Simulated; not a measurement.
# VPbS3: what a guessed cell relaxes into, part 3 of 4

The task: take a trial cell of VPbS3 to zero force and stress.

DFT PBE, scalar-relativistic, plane waves, PAW. The steps go on from the part before.

## 6. Relaxing again on a mesh for the new cell

input.yaml reads:

```yaml
crystal:
  lattice:
    - [4.5872739683, 0.0, 0.0]
    - [0.0, 4.5872739683, 0.0]
    - [0.0, 0.0, 5.8398882962]
  atoms:
    - { symbol: V, position: [0.0, 0.0, 0.4347457535], spin: 1.0 }
    - { symbol: Pb, position: [0.5, 0.5, 0.8477063724] }
    - { symbol: S, position: [0.0, 0.5, 0.5646473847] }
    - { symbol: S, position: [0.5, 0.0, 0.5646473847] }
    - { symbol: S, position: [0.0, 0.0, 1.0782748648] }
basis:
  ecutwfc: 420
kpoints:
  mp_grid: { grid: [8, 8, 6] }
hamiltonian:
  xc: pbe
scf:
  occupations: { method: gaussian, width: 0.1 }
output:
  forces: true
  stress: true
  eigenvalues: true
  populations: true
magnetization:
  spin_polarized: true
relax:
  adjacent_minimum: "off"
  f_tol: 0.01
  max_steps: 80
  cell: { stress_tol: 0.05 }
```

The run is started by

```console
$ dft run input.yaml --threads 1 --pin off --max-ram 2560MiB --backend cpu --events-out ev --progress --plain --runs-dir out
```

The program printed:

```text
Warning: RAYON_NUM_THREADS=1 ignored (pool sized by the plan → 1); use --threads N
Engine: dft, x86_64-unknown-linux-gnu
Pseudopotentials: kind: paw
Pseudopotential: V, paw, valence charge 13, recommended cutoff 420 eV (normal), V.paw
Pseudopotential: Pb, paw, valence charge 14, recommended cutoff 420 eV (normal), Pb.paw
Pseudopotential: S, paw, valence charge 6, recommended cutoff 420 eV (normal), S.paw
Functional definition: PBE
  parameter kappa = 0.804
  parameter beta = 0.06672455060314922
  exchange = pbe_x(kappa = kappa, mu = beta*pi^2/3)
  correlation = pbe_c(beta = beta)
Crystal: 5 atoms, lattice volume = 122.889 Å³
Basis set: ecut = 420 eV, 2403 PW (Γ), exchange–correlation on 64×64×80 points (8 copies of the dense FFT grid, shifted against one another)
Bands: 28, of which v1, the nominal top of the filled ones, is band 23 counted from 1 (22 counted from 0)
Symmetry: 8 space group operations
Space group: P4mm (ITA 99), of the structure as read, at distance tolerance 5.0e-5 Å
Magnetic group: BNS 99.163 (UNI 823), of the structure as read, at distance tolerance 5.0e-5 Å
k-points: 60 of 384 (time reversal used)
Non-local potential: V, projectors of the file, l = 0: 3, l = 1: 2, l = 2: 3, l = 3: 1
Non-local potential: Pb, projectors of the file, l = 0: 2, l = 1: 2, l = 2: 2, l = 3: 2
Non-local potential: S, projectors of the file, l = 0: 2, l = 1: 2, l = 2: 2
PAW form: soft (Blöchl's): semilocal exchange-correlation on the pseudo side does not see the compensation charge
PAW one-centre angular grid: V, 590 points (default); XC on 64 Gauss nodes
PAW one-centre angular grid: Pb, 590 points (default); XC on 64 Gauss nodes
PAW one-centre angular grid: S, 110 points (default); XC on 64 Gauss nodes
Initial density: superposition of atomic densities (chi_scale 0.1, normalization cell, long waves kept (reshape's long-wave potential 0.05 eV rms))
Starting moments: Σ|m| = 1 μB on 1 of 5 sites
Initial wavefunctions: pseudopotential atomic-orbital guess
Functional: x = pbe(κ = 0.804, μ = 0.2195149727645171), c = pbe(β = 0.06672455060314922)
SCF iter   1: F=—  HF=-17529.635187 eV  |F-HF|=—  |Δ(HF+E_count)|=         —  Δρ=2.56e-2 (↑2.56e-2 ↓2.31e-2)  dr2=8.17e0  dr2_m=8.13e-2  M=0.960 μB ∫|m|=1.188 μB  β_m=0.30  ethr=3.10e-3  ⟨swp⟩=6.9  Hψ=15228  notcnv=0
Mixer restart at iter 1: flushing history
preconditioner: auto → Kerker (q_TF=auto, 2.308 Å⁻¹)  [metal: Δε(μ)=0.005 eV  Ē_g=9.375 eV  σ=0.100 eV  W_gap=0.03  n_scr=28 (ndim 8)  ℏωp=20.4 eV  f_vac=0.009  D(μ)=2.37/eV (n_scr^D=14)]
spin=Collinear: Kerker preconditioning applied to the charge; magnetization (m = ρ↑ − ρ↓) channel mixes plain (no charge-response kernel on spin).
SCF iter   2: F=—  HF=-17529.073225 eV  |F-HF|=—  |Δ(HF+E_count)|=   5.62e-1  Δρ=2.00e-2 (↑2.00e-2 ↓1.78e-2)  dr2=5.61e0  dr2_m=4.98e-2  M=0.978 μB ∫|m|=1.238 μB  β_m=0.63  ethr=3.10e-3  ⟨swp⟩=2.1  Hψ=4864  notcnv=0  defer=69
SCF iter   3: F=—  HF=-17527.688155 eV  |F-HF|=—  |Δ(HF+E_count)|=    1.39e0  Δρ=8.45e-3 (↑8.45e-3 ↓7.35e-3)  dr2=2.94e-1  dr2_m=1.55e-3  M=1.032 μB ∫|m|=1.448 μB  β_m=0.69  ethr=3.10e-3  ⟨swp⟩=4.0  Hψ=7927  notcnv=0  defer=70
SCF iter   4: F=—  HF=-17527.825447 eV  |F-HF|=—  |Δ(HF+E_count)|=         —  Δρ=3.22e-3 (↑2.28e-3 ↓3.22e-3)  dr2=5.75e-2  dr2_m=2.11e-3  M=1.021 μB ∫|m|=1.524 μB  β_m=0.69  ethr=6.53e-4  ⟨swp⟩=2.3  Hψ=7511  notcnv=0  defer=101
Mixer restart at iter 4: flushing history
SCF iter   5: F=—  HF=-17527.859620 eV  |F-HF|=—  |Δ(HF+E_count)|=   3.42e-2  Δρ=1.99e-3 (↑1.52e-3 ↓1.99e-3)  dr2=2.48e-2  dr2_m=1.99e-4  M=1.019 μB ∫|m|=1.530 μB  β_m=0.85  ethr=1.28e-4  ⟨swp⟩=1.0  Hψ=3394  notcnv=0  defer=101
SCF iter   6: F=—  HF=-17527.871014 eV  |F-HF|=—  |Δ(HF+E_count)|=   1.14e-2  Δρ=2.23e-3 (↑2.23e-3 ↓9.90e-4)  dr2=1.10e-2  dr2_m=5.30e-4  M=1.023 μB ∫|m|=1.558 μB  β_m=0.66  ethr=5.52e-5  ⟨swp⟩=2.0  Hψ=6621  notcnv=0  defer=101
SCF iter   7: F=—  HF=-17527.872348 eV  |F-HF|=—  |Δ(HF+E_count)|=   1.33e-3  Δρ=5.18e-4 (↑5.18e-4 ↓3.83e-4)  dr2=1.20e-3  dr2_m=1.34e-5  M=1.022 μB ∫|m|=1.553 μB  β_m=0.83  ethr=2.45e-5  ⟨swp⟩=2.0  Hψ=6913  notcnv=0  defer=101
SCF iter   8: F=—  HF=-17527.873976 eV  |F-HF|=—  |Δ(HF+E_count)|=   1.63e-3  Δρ=2.99e-4 (↑2.99e-4 ↓2.00e-4)  dr2=6.93e-4  dr2_m=3.57e-6  M=1.023 μB ∫|m|=1.555 μB  β_m=0.92  ethr=2.66e-6  ⟨swp⟩=2.0  Hψ=4544  notcnv=0  defer=101
SCF iter   9: F=—  HF=-17527.874069 eV  |F-HF|=—  |Δ(HF+E_count)|=   9.34e-5  Δρ=1.62e-4 (↑1.62e-4 ↓6.07e-5)  dr2=7.97e-5  dr2_m=3.78e-6  M=1.022 μB ∫|m|=1.553 μB  β_m=0.96  ethr=1.54e-6  ⟨swp⟩=2.0  Hψ=4581  notcnv=0  defer=102
SCF iter  10: F=—  HF=-17527.874258 eV  |F-HF|=—  |Δ(HF+E_count)|=   1.89e-4  Δρ=6.68e-5 (↑6.68e-5 ↓2.87e-5)  dr2=1.92e-5  dr2_m=5.32e-7  M=1.022 μB ∫|m|=1.553 μB  β_m=0.98  ethr=1.77e-7  ⟨swp⟩=2.0  Hψ=4355  notcnv=0  defer=102
SCF iter  11: F=—  HF=-17527.874261 eV  |F-HF|=—  |Δ(HF+E_count)|=   2.26e-6  Δρ=9.87e-6 (↑9.87e-6 ↓9.59e-6)  dr2=1.50e-6  dr2_m=3.62e-9  M=1.022 μB ∫|m|=1.553 μB  β_m=0.99  ethr=4.27e-8  ⟨swp⟩=2.0  Hψ=4462  notcnv=0  defer=102
SCF iter  12: F=—  HF=-17527.874261 eV  |F-HF|=—  |Δ(HF+E_count)|=   3.37e-7  Δρ=6.67e-6 (↑6.67e-6 ↓4.83e-6)  dr2=2.94e-7  dr2_m=3.48e-9  M=1.022 μB ∫|m|=1.553 μB  β_m=0.99  ethr=3.33e-9  ⟨swp⟩=2.0  Hψ=4668  notcnv=0  defer=102
SCF iter  13: F=—  HF=-17527.874261 eV  |F-HF|=—  |Δ(HF+E_count)|=   9.83e-8  Δρ=2.27e-6 (↑2.27e-6 ↓1.73e-6)  dr2=4.23e-8  dr2_m=5.26e-10  M=1.022 μB ∫|m|=1.553 μB  β_m=1.00  ethr=6.52e-10  ⟨swp⟩=2.1  Hψ=4620  notcnv=0  defer=102
iter 14 did not close the SCF: its close was put off until two iterations running show no level that it waits for move by more than its bar (scf_convergence_deferred on its scf_iter line)
SCF iter  14: F=-17527.874261 eV  HF=-17527.874261 eV  |F-HF|=2.34e-8  |Δ(HF+E_count)|=   1.44e-8  Δρ=2.67e-6 (↑2.67e-6 ↓1.43e-6)  dr2=2.96e-8  dr2_m=5.83e-10  M=1.022 μB ∫|m|=1.553 μB  β_m=1.00  ethr=9.39e-11  ⟨swp⟩=6.6  Hψ=14308  notcnv=0
iter 15 did not close the SCF: its close was put off until two iterations running show no level that it waits for move by more than its bar (scf_convergence_deferred on its scf_iter line)
SCF iter  15: F=-17527.874261 eV  HF=-17527.874261 eV  |F-HF|=8.27e-9  |Δ(HF+E_count)|=  2.18e-10  Δρ=1.19e-6 (↑1.19e-6 ↓7.99e-7)  dr2=9.78e-9  dr2_m=5.98e-11  M=1.022 μB ∫|m|=1.553 μB  β_m=1.00  ethr=6.58e-11  ⟨swp⟩=1.6  Hψ=9925  notcnv=0
SCF iter  16: F=-17527.874261 eV  HF=-17527.874261 eV  |F-HF|=1.56e-10  |Δ(HF+E_count)|=  5.49e-10  Δρ=1.39e-7 (↑1.39e-7 ↓1.39e-7)  dr2=2.10e-10  dr2_m=3.44e-13  M=1.022 μB ∫|m|=1.553 μB  ethr=2.17e-11  ⟨swp⟩=2.0  Hψ=7606  notcnv=0
SCF 1 converged in 16 iterations: F = -17527.874261 eV  dr2 = 2.10e-10
relax step   1: F+E_penalty+E_count = -17527.87426105 eV  Δ(F+E_penalty+E_count) = +0.000e0 eV  max|allowed force component| = 6.969e-4 eV/Å  Δτ_max = 0.0000 Å  P = +0.002 GPa  Ω = 122.889 Å³  (16 SCF iters, dr2 threshold 1.00e-7 eV, accepted)
Initial density: handed on by an earlier stage of this run
Starting moments: Σ|m| = 1 μB on 1 of 5 sites; this step starts from the density that it was given
Initial wavefunctions: pseudopotential atomic-orbital guess (no wavefunctions were taken with the density)
iter 1 solved again at ethr=2.42e-7 eV; its pass at ethr=3.10e-3 eV (dr2=1.09e-4 eV) is discarded
SCF iter   1: F=—  HF=-17527.874262 eV  |F-HF|=—  |Δ(HF+E_count)|=         —  Δρ=5.38e-7 (↑5.17e-7 ↓5.38e-7)  dr2=2.72e-9  dr2_m=5.12e-12  M=1.022 μB ∫|m|=1.553 μB  β_m=0.65  ethr=2.42e-7  ⟨swp⟩=3.2  Hψ=24033  notcnv=0
eigensolver tolerance schedule: the retry pair's looser diagonalisation over-reported the residual by 40062.60 of it (diagonalisation noise at an unbounded share of the residual, at the tolerance the schedule requests for it); recorded, not acted on — ethr = c·dr2/N_el stays at c = 1.0e-1
preconditioner: auto → Kerker (q_TF=auto, 2.161 Å⁻¹)  [metal: Δε(μ)=0.035 eV  Ē_g=10.108 eV  σ=0.100 eV  W_gap=0.20  n_scr=20 (ndim 8)  ℏωp=20.4 eV  f_vac=0.054  D(μ)=1.08/eV (n_scr^D=2)]
spin=Collinear: Kerker preconditioning applied to the charge; magnetization (m = ρ↑ − ρ↓) channel mixes plain (no charge-response kernel on spin).
SCF iter   2: F=—  HF=-17527.874261 eV  |F-HF|=—  |Δ(HF+E_count)|=   1.28e-6  Δρ=4.05e-7 (↑4.05e-7 ↓3.92e-7)  dr2=1.34e-9  dr2_m=2.83e-12  M=1.022 μB ∫|m|=1.553 μB  β_m=0.35  ethr=6.04e-12  ⟨swp⟩=4.0  Hψ=9360  notcnv=0
SCF iter   3: F=—  HF=-17527.874261 eV  |F-HF|=—  |Δ(HF+E_count)|=  2.04e-10  Δρ=2.41e-7 (↑2.38e-7 ↓2.41e-7)  dr2=5.09e-10  dr2_m=7.51e-13  M=1.022 μB ∫|m|=1.553 μB  β_m=0.67  ethr=2.98e-12  ⟨swp⟩=1.1  Hψ=3376  notcnv=0
SCF iter   4: F=—  HF=-17527.874261 eV  |F-HF|=—  |Δ(HF+E_count)|=  5.82e-11  Δρ=6.65e-8 (↑6.61e-8 ↓6.65e-8)  dr2=5.66e-11  dr2_m=4.02e-14  M=1.022 μB ∫|m|=1.553 μB  β_m=0.84  ethr=1.13e-12  ⟨swp⟩=2.0  Hψ=4772  notcnv=0
SCF iter   5: F=—  HF=-17527.874261 eV  |F-HF|=—  |Δ(HF+E_count)|=  1.09e-10  Δρ=1.46e-7 (↑1.46e-7 ↓1.40e-7)  dr2=1.76e-10  dr2_m=4.23e-13  M=1.022 μB ∫|m|=1.553 μB  β_m=0.82  ethr=1.00e-12  ⟨swp⟩=2.0  Hψ=4580  notcnv=0  recentre
SCF iter   6: F=—  HF=-17527.874261 eV  |F-HF|=—  |Δ(HF+E_count)|=  2.18e-11  Δρ=9.91e-8 (↑9.58e-8 ↓9.91e-8)  dr2=8.50e-11  dr2_m=2.08e-13  M=1.022 μB ∫|m|=1.553 μB  β_m=0.91  ethr=1.00e-12  ⟨swp⟩=1.0  Hψ=3360  notcnv=0
SCF iter   7: F=-17527.874261 eV  HF=-17527.874261 eV  |F-HF|=2.91e-11  |Δ(HF+E_count)|=  3.64e-12  Δρ=6.01e-8 (↑5.69e-8 ↓6.01e-8)  dr2=3.15e-11  dr2_m=6.60e-14  M=1.022 μB ∫|m|=1.553 μB  ethr=1.00e-12  ⟨swp⟩=2.9  Hψ=9893  notcnv=0
SCF 2 converged in 7 iterations: F = -17527.874261 eV  dr2 = 3.15e-11
relax step   2: F+E_penalty+E_count = -17527.87426105 eV  Δ(F+E_penalty+E_count) = -4.002e-11 eV  max|allowed force component| = 6.996e-4 eV/Å  Δτ_max = 0.0000 Å  P = +0.002 GPa  Ω = 122.889 Å³  stress off target by 4.49e-3 GPa  SCF on the basis re-selected at this cell (its energy is not comparable with the rows above)  (7 SCF iters)
basis re-selected at this cell: Δ(F+E_penalty+E_count) = -4.002e-11 eV, ΔP = -0.000 GPa vs the last step (what re-selecting the basis moved, of the pressure what is left beyond the Pulay correction that the steps carried, after the strain that the cell walked since its last selection, with what the two solves' SCF thresholds leave and, on support functions, any second-order correction that the steps lacked; it is no measure of the basis error at this ecutwfc). This SCF's stress stands 4.49e-3 GPa from its target on what of the cell is left free (relax.cell.stress_tol is 5.00e-2 GPa) and its largest allowed force component is 7.00e-4 eV/Å (relax.f_tol is 1.00e-2 eV/Å): within both
SCF converged after 7 iterations
Magnetization: 1.0224 μB (23.0112 up, 21.9888 down)
Absolute magnetization: 1.5526 μB (∫|ρ↑−ρ↓|, with the PAW one-centre terms)
Spin contamination: 0.0539 ħ² per cell (⟨S²⟩ above its minimum at these occupations)
Per-site moments (μB) at R_I (Å): [(0.911012386698304, 0.8587219454777464), (0.025212242623799914, 1.166236665218616), (-0.03859514326230332, 0.9965321544341642), (-0.038595143262303074, 0.9965321544341642), (-0.08929589226439047, 0.8587219454777464)]
Free energy (F): -17527.874261 eV
Harris-Foulkes:  -17527.874261 eV  (|F-HF|=2.91e-11)
Internal energy: -17527.868854 eV  (E = F + TS)
E sigma→0 (E₀):  -17527.871558 eV
Entropy (-TS):   -0.005407 eV (-1.081 meV/atom)
Fermi energy:    6.765557 eV
--- Per-component energies (eV) ---
  E_band       = -369.790593
  E_kinetic    = 941.019007
  E_local      = -3409.789552  (includes V_loc(G=0)·N_el)
  E_nonlocal   = 390.512853
  E_hartree    = 1405.467652
  E_xc         = -640.937134
  E_vxc        = -557.642741  (∫ρ·V_xc dr)
  E_paw        = -13317.989829  (= ΣΔE_a)
  E_vpaw       = -544.825716  (= ΣTr[D̂ρ^β])
  E_aug_tail   = 0.000323  (compensation charges beyond the density's cutoff)
  E_ewald      = -2896.152174
  E_smearing   = -0.005407  (= −TS)
  E_closure    = 0.000000  (closes the sum)
  Σ components = -17527.874261   (vs F -17527.874261, Δ=0.00e0)
--- Forces (eV/Å), atoms counted from 1 ---
  atom   1  V      0.00000000    -0.00000000     0.00006741
  atom   2  Pb    -0.00000000     0.00000000     0.00044502
  atom   3  S     -0.00000000    -0.00000000    -0.00060519
  atom   4  S      0.00000000     0.00000000    -0.00060519
  atom   5  S      0.00000000     0.00000000     0.00070002
  max |Σ_I F_I| component: 2.07e-6 eV/Å
--- Stress (GPa, compression-positive) ---
        0.001198       0.000000       0.000000
        0.000000       0.001198       0.000000
        0.000000      -0.000000       0.004491
  P = ⅓ Tr σ = 0.0023 GPa (0.023 kbar)
--- Band table (eV; the first three rows and the last of 120) ---
  k-point 0 ↑: bands = ["-58.5635", "-32.5419", "-32.3483", "-32.3483", "-10.1136", "-10.0643", "-10.0643", "-10.0442", "-10.0403", "-7.0710", "-5.3717", "-4.8876", "-0.8216", "2.1611", "2.1611", "3.5392", "3.8217", "4.0902", "4.0902", "4.4970", "5.5919", "5.5919", "5.7435", "7.8374", "7.8374", "8.3174", "8.3710", "8.9916"]
  k-point 1 ↑: bands = ["-58.5635", "-32.5420", "-32.3483", "-32.3483", "-10.1135", "-10.0644", "-10.0644", "-10.0439", "-10.0403", "-7.0406", "-5.4187", "-4.8873", "-0.8182", "2.1590", "2.1590", "3.4735", "3.9348", "4.1267", "4.1267", "4.4781", "5.5397", "5.5397", "5.7440", "7.8275", "7.8275", "8.3115", "8.3677", "8.8929"]
  k-point 2 ↑: bands = ["-58.5635", "-32.5420", "-32.3483", "-32.3483", "-10.1133", "-10.0646", "-10.0646", "-10.0435", "-10.0403", "-6.9743", "-5.5180", "-4.8867", "-0.8082", "2.1548", "2.1548", "3.2966", "4.2096", "4.2096", "4.2479", "4.4410", "5.4237", "5.4237", "5.7451", "7.8148", "7.8148", "8.1709", "8.3616", "8.7216"]
  k-point 59 ↓: bands = ["-57.4662", "-31.8121", "-31.0873", "-31.0873", "-10.0935", "-10.0935", "-10.0533", "-10.0387", "-10.0190", "-5.5937", "-5.5937", "-5.5079", "-1.7595", "1.1076", "2.5468", "2.5468", "2.9748", "3.5864", "3.8747", "5.3501", "5.3501", "6.8055", "7.2728", "7.2728", "8.2838", "8.4206", "10.4401", "10.8361"]
--- Relaxed structure (1 steps of the walk, 1 accepted, 1 SCFs on fresh bases) ---
  F+E_penalty+E_count = -17527.87426105 eV   max|allowed force component| = 6.996e-4 eV/Å   (the final SCF, on the basis selected at the relaxed cell)
  cell:  # Å, volume = 122.8893 Å³
    - [4.5872739683, 0.0, 0.0]
    - [0.0, 4.5872739683, 0.0]
    - [0.0, 0.0, 5.8398882962]
  atoms:
    - { symbol: V, position: [0.0, 0.0, 0.4347457535] }
    - { symbol: Pb, position: [0.49999999999999994, 0.49999999999999994, 0.8477063724] }
    - { symbol: S, position: [0.0, 0.49999999999999994, 0.5646473847] }
    - { symbol: S, position: [0.49999999999999994, 0.0, 0.5646473847] }
    - { symbol: S, position: [0.0, 0.0, 1.0782748648] }
--- Löwdin populations: 5 sites ---
  site symbol       q [e]    m [muB]
     0      V     12.1946     1.2317
     1     Pb     13.4578     0.0937
     2      S      6.4201    -0.0669
     3      S      6.4201    -0.0669
     4      S      6.3152    -0.1893
  spilling = 0.004272 (of n_electrons = 45.000000)
```

It took 59 s on 1 thread of Intel Xeon 6975P-C (Granite Rapids), shared host; peak memory 0.66 GiB.

Step by step:

| step | energy from step 1 (eV/cell) | largest force component (eV/Å) | pressure (GPa) | volume (Å³) |
| --- | --- | --- | --- | --- |
| 1 | 0.0000 | 0.0007 | 0.00 | 122.89 |
| 2 | 0.0000 | 0.0007 | 0.00 | 122.89 |

Step 1 is the start. Step 2 repeats the geometry before it on a plane-wave basis chosen anew for that cell, so its energy need not be comparable with the rows above.

|  | before | after | change |
| --- | --- | --- | --- |
| a (Å) | 4.587 | 4.587 | 0.0 % |
| b (Å) | 4.587 | 4.587 | 0.0 % |
| c (Å) | 5.840 | 5.840 | 0.0 % |
| volume (Å³/atom) | 24.58 | 24.58 | 0.0 % |
| shortest distance (Å) | 2.082 | 2.082 | 0.0 % |
| space group (0.01 Å) | P4mm | P4mm | same |

The run keeps the 8 symmetry operations of the start, so it could not have lowered the symmetry.

By site:

```csv
atom,moment in the atom's sphere (μB),Löwdin electrons
V1,0.91,12.19
Pb2,0.03,13.46
S3,-0.04,6.42
S4,-0.04,6.42
S5,-0.09,6.32
```

The Löwdin counts miss 0.19 of the 45 electrons, which the atomic orbitals do not span, so they are no charges.

[end of part 3 of 4]
